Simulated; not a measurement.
# Al4NiPd3: a trial structure relaxed

The task: take a trial cell of Al4NiPd3 to zero force and stress.

Program: an electronic-structure code. Level of theory: DFT PBE, scalar-relativistic, plane waves, PAW. These are calculated values, not measurements.

**1. The system as given**

Symmetry: P4/mmm, No. 123, tetragonal system. Conventional cell: a = 4.358 Å, b = 4.358 Å, c = 6.163 Å, α = 90.00°, β = 90.00°, γ = 90.00°. Around Al (site symmetry 2mm) lie 6 Pd at 2.67 Å and 2 Ni at 2.67 Å. Ni (site symmetry 4/mmm) is surrounded by 8 Al at 2.67 Å. Around Pd (site symmetry 4/mmm) lie 8 Al at 2.67 Å.

Structure file:

```cif
data_structure
_symmetry_space_group_name_H-M 'P4/mmm'
_symmetry_Int_Tables_number 123
_cell_length_a 4.3582
_cell_length_b 4.3582
_cell_length_c 6.1634
_cell_angle_alpha 90.000
_cell_angle_beta 90.000
_cell_angle_gamma 90.000
_cell_volume 117.07
loop_
_atom_site_label
_atom_site_type_symbol
_atom_site_symmetry_multiplicity
_atom_site_Wyckoff_symbol
_atom_site_fract_x
_atom_site_fract_y
_atom_site_fract_z
_atom_site_occupancy
Al1 Al 4 i 0.50000 0.00000 0.75000 1
Ni1 Ni 1 d 0.50000 0.50000 0.50000 1
Pd1 Pd 1 b 0.00000 0.00000 0.50000 1
Pd2 Pd 1 a 0.00000 0.00000 0.00000 1
Pd3 Pd 1 c 0.50000 0.50000 0.00000 1
```

The start is an ordering of an alloy on its end members' structure types: elements ordered on the sites of the AlPd type, Ni/Pd on Pd (P4/mmm, No. 123).

**2. Probe: one point on a coarse mesh**

input.yaml

```yaml
crystal:
  lattice:
    - [4.35818954, 0.0, 0.0]
    - [0.0, 4.35818954, 0.0]
    - [0.0, 0.0, 6.16341076]
  atoms:
    - { symbol: Al, position: [0.5, 0.0, 0.75] }
    - { symbol: Al, position: [0.5, 0.0, 0.25] }
    - { symbol: Al, position: [0.0, 0.5, 0.75] }
    - { symbol: Al, position: [0.0, 0.5, 0.25] }
    - { symbol: Ni, position: [0.5, 0.5, 0.5], spin: 2.0 }
    - { symbol: Pd, position: [0.0, 0.0, 0.5] }
    - { symbol: Pd, position: [0.0, 0.0, 0.0] }
    - { symbol: Pd, position: [0.5, 0.5, 0.0] }
basis:
  ecutwfc: 420
kpoints:
  mp_grid: { grid: [4, 4, 4] }
hamiltonian:
  xc: pbe
scf:
  occupations: { method: gaussian, width: 0.1 }
  lower_state_search: "off"
output:
  forces: true
  stress: true
  eigenvalues: true
  populations: true
magnetization:
  spin_polarized: true
```

The run is started by

```
dft run input.yaml --threads 1 --pin off --max-ram 2560MiB --backend cpu --events-out ev --progress --plain --runs-dir out
```

Standard output, cut to the lines that bear on the results:

```text
[...]
SCF converged after 23 iterations
Magnetization: 0.0000 μB (42.0000 up, 42.0000 down)
Absolute magnetization: 0.0000 μB (∫|ρ↑−ρ↓|, with the PAW one-centre terms)
Spin contamination: 0.0000 ħ² per cell (⟨S²⟩ above its minimum at these occupations)
[...]
Free energy (F): -28914.388235 eV
[...]
E sigma→0 (E₀):  -28914.370038 eV
Entropy (-TS):   -0.036395 eV (-4.549 meV/atom)
Fermi energy:    13.937569 eV
[...]
--- Forces (eV/Å), atoms counted from 1 ---
  atom   1  Al     0.00000000     0.00000000    -0.48663178
  atom   2  Al     0.00000000     0.00000000     0.48663178
  atom   3  Al     0.00000000     0.00000000    -0.48663178
  atom   4  Al     0.00000000     0.00000000     0.48663178
  atom   5  Ni     0.00000000     0.00000000     0.00000000
  atom   6  Pd    -0.00000000     0.00000000     0.00000000
  atom   7  Pd     0.00000000    -0.00000000     0.00000000
  atom   8  Pd     0.00000000     0.00000000     0.00000000
[...]
--- Stress (GPa, compression-positive) ---
       -6.044711       0.000000       0.000000
        0.000000      -6.044711       0.000000
        0.000000       0.000000      -5.782183
  P = ⅓ Tr σ = -5.9572 GPa (-59.572 kbar)
--- Band table (eV; the first three rows and the last of 36) ---
[...]
--- Löwdin populations: 8 sites ---
  site symbol       q [e]    m [muB]
     0     Al      3.4437     0.0000
     1     Al      3.4437     0.0000
     2     Al      3.4437     0.0000
     3     Al      3.4437     0.0000
     4     Ni     17.5016     0.0000
     5     Pd     17.3581     0.0000
     6     Pd     17.3731     0.0000
     7     Pd     17.3630     0.0000
  spilling = 0.007493 (of n_electrons = 84.000000)
```

Wall time 64 s (1 thread of AMD EPYC, shared host); peak memory 0.54 GiB.

By site:

```
atom  Löwdin electrons
 Al1              3.44
 Al2              3.44
 Al3              3.44
 Al4              3.44
 Ni5             17.50
 Pd6             17.36
 Pd7             17.37
 Pd8             17.36
```

The Löwdin counts miss 0.63 of the 84 electrons, which the atomic orbitals do not span, so they are no charges.

The probe gives pressure -6.0 GPa, largest force 0.49 eV/Å, gap on this mesh none (metal). A guess like this is first relaxed loosely on the coarse mesh.

**3. A loose first relaxation**

Changes to input.yaml since step 2:

```diff
@@ -30 +30,6 @@
   spin_polarized: true
+relax:
+  adjacent_minimum: "off"
+  f_tol: 0.04
+  max_steps: 70
+  cell: { stress_tol: 0.4 }
```

The run is started by

```
dft run input.yaml --threads 1 --pin off --max-ram 2560MiB --backend cpu --events-out ev --progress --plain --runs-dir out
```

Standard output:

```text
Warning: RAYON_NUM_THREADS=1 ignored (pool sized by the plan → 1); use --threads N
Engine: dft, x86_64-unknown-linux-gnu
Pseudopotentials: kind: paw
Pseudopotential: Al, paw, valence charge 3, recommended cutoff 420 eV (normal), Al.paw
Pseudopotential: Ni, paw, valence charge 18, recommended cutoff 420 eV (normal), Ni.paw
Pseudopotential: Pd, paw, valence charge 18, recommended cutoff 420 eV (normal), Pd.paw
Functional definition: PBE
  parameter kappa = 0.804
  parameter beta = 0.06672455060314922
  exchange = pbe_x(kappa = kappa, mu = beta*pi^2/3)
  correlation = pbe_c(beta = beta)
Crystal: 8 atoms, lattice volume = 117.067 Å³
Basis set: ecut = 420 eV, 2301 PW (Γ), exchange–correlation on 60×60×90 points (8 copies of the dense FFT grid, shifted against one another)
Bands: 52, of which v1, the nominal top of the filled ones, is band 42 counted from 1 (41 counted from 0)
Symmetry: 16 space group operations
Space group: P4/mmm (ITA 123), of the structure as read, at distance tolerance 4.9e-5 Å
Magnetic group: BNS 123.339 (UNI 999), of the structure as read, at distance tolerance 4.9e-5 Å
k-points: 18 of 64
Non-local potential: Al, projectors of the file, l = 0: 2, l = 1: 2, l = 2: 1
Non-local potential: Ni, projectors of the file, l = 0: 3, l = 1: 2, l = 2: 3, l = 3: 1
Non-local potential: Pd, projectors of the file, l = 0: 2, l = 1: 2, l = 2: 2, l = 3: 1
PAW form: soft (Blöchl's): semilocal exchange-correlation on the pseudo side does not see the compensation charge
PAW one-centre angular grid: Al, 110 points (default); XC on 64 Gauss nodes
PAW one-centre angular grid: Ni, 590 points (default); XC on 64 Gauss nodes
PAW one-centre angular grid: Pd, 590 points (default); XC on 64 Gauss nodes
Initial density: superposition of atomic densities (chi_scale 0.1, normalization cell)
Starting moments: Σ|m| = 2 μB on 1 of 8 sites
Initial wavefunctions: pseudopotential atomic-orbital guess
Functional: x = pbe(κ = 0.804, μ = 0.2195149727645171), c = pbe(β = 0.06672455060314922)
SCF iter   1: F=—  HF=-28927.210965 eV  |F-HF|=—  |Δ(HF+E_count)|=         —  Δρ=1.80e-1 (↑1.03e-1 ↓1.80e-1)  dr2=1.07e2  dr2_m=6.64e0  M=0.134 μB ∫|m|=0.240 μB  β_m=0.30  ethr=3.10e-3  ⟨swp⟩=8.0  Hψ=7554  notcnv=0  defer=1
preconditioner: auto → Kerker (q_TF=auto, 2.581 Å⁻¹)  [metal: Δε(μ)=0.012 eV  Ē_g=7.146 eV  σ=0.100 eV  W_gap=0.07  n_scr=36 (ndim 8)  ℏωp=24.7 eV  f_vac=0.000  D(μ)=4.63/eV (n_scr^D=36)]
spin=Collinear: Kerker preconditioning applied to the charge; magnetization (m = ρ↑ − ρ↓) channel mixes plain (no charge-response kernel on spin).
SCF iter   2: F=—  HF=-28915.608786 eV  |F-HF|=—  |Δ(HF+E_count)|=    1.16e1  Δρ=9.25e-2 (↑9.25e-2 ↓2.86e-2)  dr2=7.91e0  dr2_m=2.09e0  M=0.792 μB ∫|m|=1.147 μB  β_m=0.30  ethr=3.10e-3  ⟨swp⟩=3.9  Hψ=4423  notcnv=0  defer=119
SCF iter   3: F=—  HF=-28914.983323 eV  |F-HF|=—  |Δ(HF+E_count)|=   6.25e-1  Δρ=1.11e-1 (↑3.84e-2 ↓1.11e-1)  dr2=1.04e1  dr2_m=5.54e0  M=0.184 μB ∫|m|=0.482 μB  β_m=0.30  ethr=3.10e-3  ⟨swp⟩=2.2  Hψ=3894  notcnv=0  defer=147
SCF iter   4: F=—  HF=-28914.117151 eV  |F-HF|=—  |Δ(HF+E_count)|=   8.66e-1  Δρ=6.26e-2 (↑5.78e-2 ↓6.26e-2)  dr2=1.21e0  dr2_m=3.72e0  M=0.480 μB ∫|m|=0.795 μB  β_m=0.30  ethr=3.10e-3  ⟨swp⟩=2.2  Hψ=2618  notcnv=0  defer=151
SCF iter   5: F=—  HF=-28913.966179 eV  |F-HF|=—  |Δ(HF+E_count)|=   1.51e-1  Δρ=5.95e-2 (↑5.95e-2 ↓2.99e-2)  dr2=1.31e0  dr2_m=2.08e0  M=0.785 μB ∫|m|=1.163 μB  β_m=0.30  ethr=1.44e-3  ⟨swp⟩=2.6  Hψ=2928  notcnv=0  defer=151
SCF iter   6: F=—  HF=-28913.894250 eV  |F-HF|=—  |Δ(HF+E_count)|=   7.19e-2  Δρ=5.45e-2 (↑5.15e-2 ↓5.45e-2)  dr2=2.90e-2  dr2_m=3.01e0  M=0.669 μB ∫|m|=0.990 μB  β_m=0.30  ethr=1.44e-3  ⟨swp⟩=2.0  Hψ=2206  notcnv=0  defer=153
SCF iter   7: F=—  HF=-28914.067812 eV  |F-HF|=—  |Δ(HF+E_count)|=   1.74e-1  Δρ=4.27e-2 (↑4.27e-2 ↓3.71e-2)  dr2=3.74e-2  dr2_m=1.71e0  M=0.670 μB ∫|m|=0.931 μB  β_m=0.30  ethr=3.45e-5  ⟨swp⟩=2.2  Hψ=3212  notcnv=0  defer=155
SCF iter   8: F=—  HF=-28914.172203 eV  |F-HF|=—  |Δ(HF+E_count)|=   1.04e-1  Δρ=3.77e-2 (↑3.16e-2 ↓3.77e-2)  dr2=6.50e-2  dr2_m=1.29e0  M=0.585 μB ∫|m|=0.780 μB  β_m=0.30  ethr=3.45e-5  ⟨swp⟩=2.3  Hψ=2973  notcnv=0  defer=155
SCF iter   9: F=—  HF=-28914.251055 eV  |F-HF|=—  |Δ(HF+E_count)|=   7.89e-2  Δρ=3.44e-2 (↑2.34e-2 ↓3.44e-2)  dr2=1.53e-1  dr2_m=8.95e-1  M=0.525 μB ∫|m|=0.674 μB  β_m=0.30  ethr=3.45e-5  ⟨swp⟩=2.0  Hψ=2222  notcnv=0  defer=153
Mixer restart at iter 9: flushing history
spin-set hold released at iteration 9 (the charge has settled, or the pull on large starting moments outlasts its swing): the magnetisation degrees of freedom join the quasi-Newton model from the next iteration; the mixer history was flushed
SCF iter  10: F=—  HF=-28914.299753 eV  |F-HF|=—  |Δ(HF+E_count)|=   4.87e-2  Δρ=2.43e-2 (↑2.43e-2 ↓1.47e-2)  dr2=7.07e-2  dr2_m=4.06e-1  M=0.594 μB ∫|m|=0.705 μB  β_m=0.52  ethr=3.45e-5  ⟨swp⟩=2.1  Hψ=3410  notcnv=0  defer=153
SCF iter  11: F=—  HF=-28914.506930 eV  |F-HF|=—  |Δ(HF+E_count)|=   2.07e-1  Δρ=4.62e-2 (↑4.38e-3 ↓4.62e-2)  dr2=2.36e0  dr2_m=5.18e-1  M=0.239 μB ∫|m|=0.344 μB  β_m=0.24  ethr=3.45e-5  ⟨swp⟩=2.6  Hψ=3826  notcnv=0  defer=150  recentre
SCF iter  12: F=—  HF=-28914.345631 eV  |F-HF|=—  |Δ(HF+E_count)|=   1.61e-1  Δρ=1.40e-2 (↑1.40e-2 ↓1.24e-2)  dr2=3.46e-3  dr2_m=1.87e-1  M=0.486 μB ∫|m|=0.542 μB  β_m=0.50  ethr=3.45e-5  ⟨swp⟩=2.6  Hψ=3724  notcnv=0  defer=151
SCF iter  13: F=—  HF=-28914.383448 eV  |F-HF|=—  |Δ(HF+E_count)|=   3.78e-2  Δρ=3.78e-3 (↑3.78e-3 ↓2.02e-3)  dr2=2.62e-3  dr2_m=8.77e-3  M=0.250 μB ∫|m|=0.255 μB  β_m=0.75  ethr=4.12e-6  ⟨swp⟩=2.3  Hψ=3601  notcnv=0  defer=151
SCF iter  14: F=—  HF=-28914.387281 eV  |F-HF|=—  |Δ(HF+E_count)|=   3.83e-3  Δρ=2.42e-3 (↑2.42e-3 ↓9.32e-4)  dr2=8.14e-3  dr2_m=1.32e-3  M=0.143 μB ∫|m|=0.145 μB  β_m=0.87  ethr=3.12e-6  ⟨swp⟩=2.0  Hψ=2752  notcnv=0  defer=151
SCF iter  15: F=—  HF=-28914.388200 eV  |F-HF|=—  |Δ(HF+E_count)|=   9.18e-4  Δρ=5.75e-4 (↑5.75e-4 ↓3.74e-4)  dr2=1.12e-3  dr2_m=7.14e-5  M=0.041 μB ∫|m|=0.041 μB  β_m=0.78  ethr=3.12e-6  ⟨swp⟩=2.0  Hψ=2728  notcnv=0  defer=151
SCF iter  16: F=—  HF=-28914.388174 eV  |F-HF|=—  |Δ(HF+E_count)|=   2.60e-5  Δρ=3.01e-4 (↑3.01e-4 ↓2.37e-4)  dr2=2.25e-4  dr2_m=1.57e-5  M=0.014 μB ∫|m|=0.014 μB  β_m=0.89  ethr=1.34e-6  ⟨swp⟩=2.1  Hψ=2529  notcnv=0  defer=149
SCF iter  17: F=—  HF=-28914.388213 eV  |F-HF|=—  |Δ(HF+E_count)|=   3.95e-5  Δρ=4.75e-4 (↑2.97e-4 ↓4.75e-4)  dr2=5.42e-4  dr2_m=1.38e-5  M=0.015 μB ∫|m|=0.015 μB  β_m=0.90  ethr=2.68e-7  ⟨swp⟩=1.7  Hψ=2041  notcnv=0  defer=149
SCF iter  18: F=—  HF=-28914.388181 eV  |F-HF|=—  |Δ(HF+E_count)|=   3.26e-5  Δρ=1.43e-4 (↑1.35e-4 ↓1.43e-4)  dr2=1.24e-6  dr2_m=2.06e-5  M=0.013 μB ∫|m|=0.013 μB  β_m=0.79  ethr=2.68e-7  ⟨swp⟩=2.0  Hψ=1970  notcnv=0  defer=149
SCF iter  19: F=—  HF=-28914.388238 eV  |F-HF|=—  |Δ(HF+E_count)|=   5.74e-5  Δρ=1.32e-4 (↑1.32e-4 ↓8.79e-5)  dr2=5.26e-5  dr2_m=6.62e-7  M=0.003 μB ∫|m|=0.003 μB  β_m=0.79  ethr=1.48e-9  ⟨swp⟩=2.5  Hψ=3416  notcnv=0  defer=149
SCF iter  20: F=—  HF=-28914.388236 eV  |F-HF|=—  |Δ(HF+E_count)|=   2.22e-6  Δρ=5.35e-5 (↑5.35e-5 ↓3.60e-5)  dr2=9.48e-6  dr2_m=1.28e-7  M=0.001 μB ∫|m|=0.001 μB  β_m=0.76  ethr=1.48e-9  ⟨swp⟩=2.0  Hψ=3169  notcnv=0  defer=149
iter 21 did not close the SCF: its close was put off for a magnetic moment that had not settled (scf_convergence_deferred on its scf_iter line)
SCF iter  21: F=-28914.388235 eV  HF=-28914.388235 eV  |F-HF|=1.14e-8  |Δ(HF+E_count)|=   4.13e-7  Δρ=3.36e-6 (↑2.69e-6 ↓3.36e-6)  dr2=1.89e-8  dr2_m=1.39e-9  M=0.000 μB ∫|m|=0.000 μB  β_m=0.75  ethr=1.19e-10  ⟨swp⟩=10.4  Hψ=8584  notcnv=0
iter 22 did not close the SCF: its close was put off for a magnetic moment that had not settled (scf_convergence_deferred on its scf_iter line)
SCF iter  22: F=-28914.388235 eV  HF=-28914.388235 eV  |F-HF|=6.51e-8  |Δ(HF+E_count)|=   3.57e-9  Δρ=4.14e-6 (↑4.14e-6 ↓4.14e-6)  dr2=7.18e-8  dr2_m=4.29e-10  M=0.000 μB ∫|m|=0.000 μB  β_m=0.84  ethr=2.25e-11  ⟨swp⟩=2.0  Hψ=5212  notcnv=0  recentre
SCF iter  23: F=-28914.388235 eV  HF=-28914.388235 eV  |F-HF|=3.78e-9  |Δ(HF+E_count)|=   2.45e-9  Δρ=9.53e-7 (↑9.47e-7 ↓9.53e-7)  dr2=4.19e-9  dr2_m=2.52e-11  M=0.000 μB ∫|m|=0.000 μB  ethr=2.25e-11  ⟨swp⟩=2.0  Hψ=5238  notcnv=0
WARN: the starting moments were not kept: the SCF closed with an absolute magnetisation of 1.5e-5 μB, where they sum to 2 μB in size (1 site). That is at most 0.1 of that sum. Measured as dr2_m measures the in/out step, that magnetisation stands 8.0e-11 eV from none, at or under the dr2_threshold of 1.0e-7 eV: it is no larger than a step whose dr2_m would equal this threshold. The system may hold no moment; this SCF shows only that its start led to no more than that. To try another start: raise the starting moments (crystal.atoms[].spin, magnetization.per_species, magnetization.initial_magnetization, or on a non-collinear deck that types none of these the spinor_matrix: blocks that start its atoms; where the total moment is fixed, keep their sum and leave initial_magnetization as it is; typed ones take the place of any that the run laid by itself, positive ones on a crystal's lanthanoids without a Hubbard term where scf.initial_density.shell_occupations: [] is typed) or, if the notice of its spin-set hold's release reads "site moments contracting" or "site moments show no strong build", lengthen the hold (scf.mixing.spin_hold: { on: { confirm: 4 } }). Each may lead to a state that holds a moment. A second SCF, from the converged charge density, with the starting moments and any scf.initial_density.shell_occupations laid on it anew, would have followed, and was not run: the deck does not ask for one (magnetization.retry_lost_moments is false, the default). To let it run, set magnetization.retry_lost_moments: true and run the deck again, where that key's refused combinations let it; where memory then withholds it, that run's warning says so.
SCF 1 converged in 23 iterations: F = -28914.388235 eV  dr2 = 4.19e-9
relax step   1: F+E_penalty+E_count = -28914.38823537 eV  Δ(F+E_penalty+E_count) = +0.000e0 eV  max|allowed force component| = 4.866e-1 eV/Å  Δτ_max = 0.0000 Å  P = -5.957 GPa  Ω = 117.067 Å³  (23 SCF iters, dr2 threshold 1.00e-7 eV, accepted)
[... 26 lines left out ...]
relax step   2: F+E_penalty+E_count = -28914.55070571 eV  Δ(F+E_penalty+E_count) = -1.625e-1 eV  max|allowed force component| = 1.066e-1 eV/Å  Δτ_max = 0.0528 Å  P = +1.752 GPa  Ω = 110.730 Å³  energy of the carried Pulay correction = +2.467e-3 eV  (14 SCF iters, dr2 threshold 8.00e-7 eV, accepted)
[... 22 lines left out ...]
relax step   3: F+E_penalty+E_count = -28914.55924545 eV  Δ(F+E_penalty+E_count) = -8.540e-3 eV  max|allowed force component| = 1.227e-2 eV/Å  Δτ_max = 0.0099 Å  P = +0.005 GPa  Ω = 111.960 Å³  energy of the carried Pulay correction = +1.977e-3 eV  (12 SCF iters, dr2 threshold 8.00e-7 eV, accepted)
[... 15 lines left out ...]
relax step   4: F+E_penalty+E_count = -28914.55740472 eV  Δ(F+E_penalty+E_count) = +1.841e-3 eV  max|allowed force component| = 1.222e-2 eV/Å  Δτ_max = 0.0000 Å  P = +0.001 GPa  Ω = 111.960 Å³  stress off target by 3.86e-2 GPa  SCF on the basis re-selected at this cell (its energy is not comparable with the rows above)  (8 SCF iters)
basis re-selected at this cell: Δ(F+E_penalty+E_count) = +1.841e-3 eV, ΔP = -0.004 GPa vs the last step (what re-selecting the basis moved, of the pressure what is left beyond the Pulay correction that the steps carried, after the strain that the cell walked since its last selection, with what the two solves' SCF thresholds leave and, on support functions, any second-order correction that the steps lacked; it is no measure of the basis error at this ecutwfc). This SCF's stress stands 3.86e-2 GPa from its target on what of the cell is left free (relax.cell.stress_tol is 4.00e-1 GPa) and its largest allowed force component is 1.22e-2 eV/Å (relax.f_tol is 4.00e-2 eV/Å): within both
SCF converged after 8 iterations
an eigenvalue changed by more than its tolerance at an iteration that met the thresholds in force, so the SCF went on 1 time: the last check found none over its tolerance
Magnetization: -0.0000 μB (42.0000 up, 42.0000 down)
Absolute magnetization: 0.0000 μB (∫|ρ↑−ρ↓|, with the PAW one-centre terms)
Spin contamination: 0.0000 ħ² per cell (⟨S²⟩ above its minimum at these occupations)
Per-site moments (μB) at R_I (Å): [(-5.629621072297608e-8, 1.0700490000604443), (-5.62962107047095e-8, 1.0700490000604443), (-5.629621088210498e-8, 1.0700490000604443), (-5.629621085669242e-8, 1.0700490000604443), (-1.202681579132499e-6, 1.0700490000604443), (-2.204553459531952e-7, 1.0700490000604443), (-1.0592723972229657e-7, 1.0996615021433251), (-1.4188816331029026e-7, 1.0996615021433251)]
Free energy (F): -28914.557405 eV
Harris-Foulkes:  -28914.557405 eV  (|F-HF|=4.37e-11)
Internal energy: -28914.525842 eV  (E = F + TS)
E sigma→0 (E₀):  -28914.541624 eV
Entropy (-TS):   -0.031562 eV (-3.945 meV/atom)
Fermi energy:    14.741940 eV
--- Per-component energies (eV) ---
  E_band       = -964.491047
  E_kinetic    = 1927.940862
  E_local      = -11940.603585  (includes V_loc(G=0)·N_el)
  E_nonlocal   = 1326.377897
  E_hartree    = 5063.839236
  E_xc         = -755.817306
  E_vxc        = -868.352297  (∫ρ·V_xc dr)
  E_paw        = -14754.390612  (= ΣΔE_a)
  E_vpaw       = -1537.533158  (= ΣTr[D̂ρ^β])
  E_aug_tail   = 0.001114  (compensation charges beyond the density's cutoff)
  E_ewald      = -9781.873448
  E_smearing   = -0.031562  (= −TS)
  E_closure    = 0.000000  (closes the sum)
  Σ components = -28914.557405   (vs F -28914.557405, Δ=0.00e0)
--- Forces (eV/Å), atoms counted from 1 ---
  atom   1  Al     0.00000000     0.00000000    -0.01221941
  atom   2  Al     0.00000000     0.00000000     0.01221941
  atom   3  Al     0.00000000     0.00000000    -0.01221941
  atom   4  Al     0.00000000     0.00000000     0.01221941
  atom   5  Ni     0.00000000     0.00000000     0.00000000
  atom   6  Pd     0.00000000     0.00000000     0.00000000
  atom   7  Pd     0.00000000     0.00000000     0.00000000
  atom   8  Pd     0.00000000     0.00000000     0.00000000
  max |Σ_I F_I| component: 7.42e-29 eV/Å
--- Stress (GPa, compression-positive) ---
        0.020057       0.000000       0.000000
        0.000000       0.020057       0.000000
        0.000000       0.000000      -0.038572
  P = ⅓ Tr σ = 0.0005 GPa (0.005 kbar)
--- Band table (eV; the first three rows and the last of 36) ---
  k-point 0 ↑: bands = ["-88.1481", "-70.4193", "-70.2789", "-70.2441", "-48.5714", "-48.5714", "-48.5442", "-36.1839", "-36.1632", "-36.1632", "-36.0371", "-36.0371", "-36.0370", "-35.9831", "-35.9624", "-35.9624", "4.3724", "8.1018", "8.2032", "8.2246", "9.2851", "9.2851", "9.3877", "9.8349", "9.9923", "10.8545", "10.9620", "11.1379", "11.1379", "11.7246", "11.7246", "12.2473", "12.2473", "12.3073", "13.1021", "13.1021", "13.1267", "13.1644", "13.3459", "13.7549", "14.0721", "16.5060", "16.8092", "17.1769", "17.2076", "17.2076", "17.3715", "19.4624", "19.6145", "19.6145", "19.7025", "19.7025"]
[... 3 lines left out ...]
--- Relaxed structure (3 steps of the walk, 3 accepted, 1 SCFs on fresh bases) ---
  F+E_penalty+E_count = -28914.55740472 eV   max|allowed force component| = 1.222e-2 eV/Å   (the final SCF, on the basis selected at the relaxed cell)
  cell:  # Å, volume = 111.9598 Å³
    - [4.285739781031519, -8.579042591028836e-35, 0.0]
    - [-8.579042591028836e-35, 4.285739781031519, 0.0]
    - [0.0, 0.0, 6.095516755962228]
  atoms:
    - { symbol: Al, position: [0.5, -1.7801572520471688e-37, 0.7398373274896805] }
    - { symbol: Al, position: [0.5, -1.7801572520471688e-37, 0.26016267251031955] }
    - { symbol: Al, position: [1.557907316337034e-35, 0.5, 0.7398373274896805] }
    - { symbol: Al, position: [1.557907316337034e-35, 0.5, 0.26016267251031955] }
    - { symbol: Ni, position: [0.5, 0.5, 0.5] }
    - { symbol: Pd, position: [-7.20693966283337e-36, -1.780157252047165e-37, 0.5] }
    - { symbol: Pd, position: [-3.75451347704493e-36, -1.780157252047165e-37, -3.518188920725136e-20] }
    - { symbol: Pd, position: [0.5, 0.5, -3.518188920725136e-20] }
--- Löwdin populations: 8 sites ---
  site symbol       q [e]    m [muB]
     0     Al      3.4387    -0.0000
     1     Al      3.4387    -0.0000
     2     Al      3.4387    -0.0000
     3     Al      3.4387    -0.0000
     4     Ni     17.5144    -0.0000
     5     Pd     17.3610    -0.0000
     6     Pd     17.3708    -0.0000
     7     Pd     17.3604    -0.0000
  spilling = 0.007605 (of n_electrons = 84.000000)
```

Wall time 3.2 min (1 thread of AMD EPYC, shared host); peak memory 0.58 GiB.

The steps of the relaxation:

```csv
step,energy from step 1 (eV/cell),largest force component (eV/Å),pressure (GPa),volume (Å³)
1,0.0000,0.4866,-5.96,117.07
2,-0.1625,0.1066,1.75,110.73
3,-0.1710,0.0123,0.00,111.96
4,-0.1692,0.0122,0.00,111.96
```

Step 1 is the start. Step 4 repeats the geometry before it on a plane-wave basis chosen anew for that cell, so its energy need not be comparable with the rows above.

|  | before | after | change |
| --- | --- | --- | --- |
| a (Å) | 4.358 | 4.286 | -1.7 % |
| b (Å) | 4.358 | 4.286 | -1.7 % |
| c (Å) | 6.163 | 6.096 | -1.1 % |
| volume (Å³/atom) | 14.63 | 13.99 | -4.4 % |
| shortest distance (Å) | 2.669 | 2.594 | -2.8 % |
| space group (0.01 Å) | P4/mmm | P4/mmm | same |

Forces and stress were held to the start's 16 operations: a distortion of lower symmetry was not tested.

By site:

| atom | Löwdin electrons |
| --- | --- |
| Al1 | 3.44 |
| Al2 | 3.44 |
| Al3 | 3.44 |
| Al4 | 3.44 |
| Ni5 | 17.51 |
| Pd6 | 17.36 |
| Pd7 | 17.37 |
| Pd8 | 17.36 |

The Löwdin counts miss 0.64 of the 84 electrons, which the atomic orbitals do not span, so they are no charges.

[end of part 1 of 2]
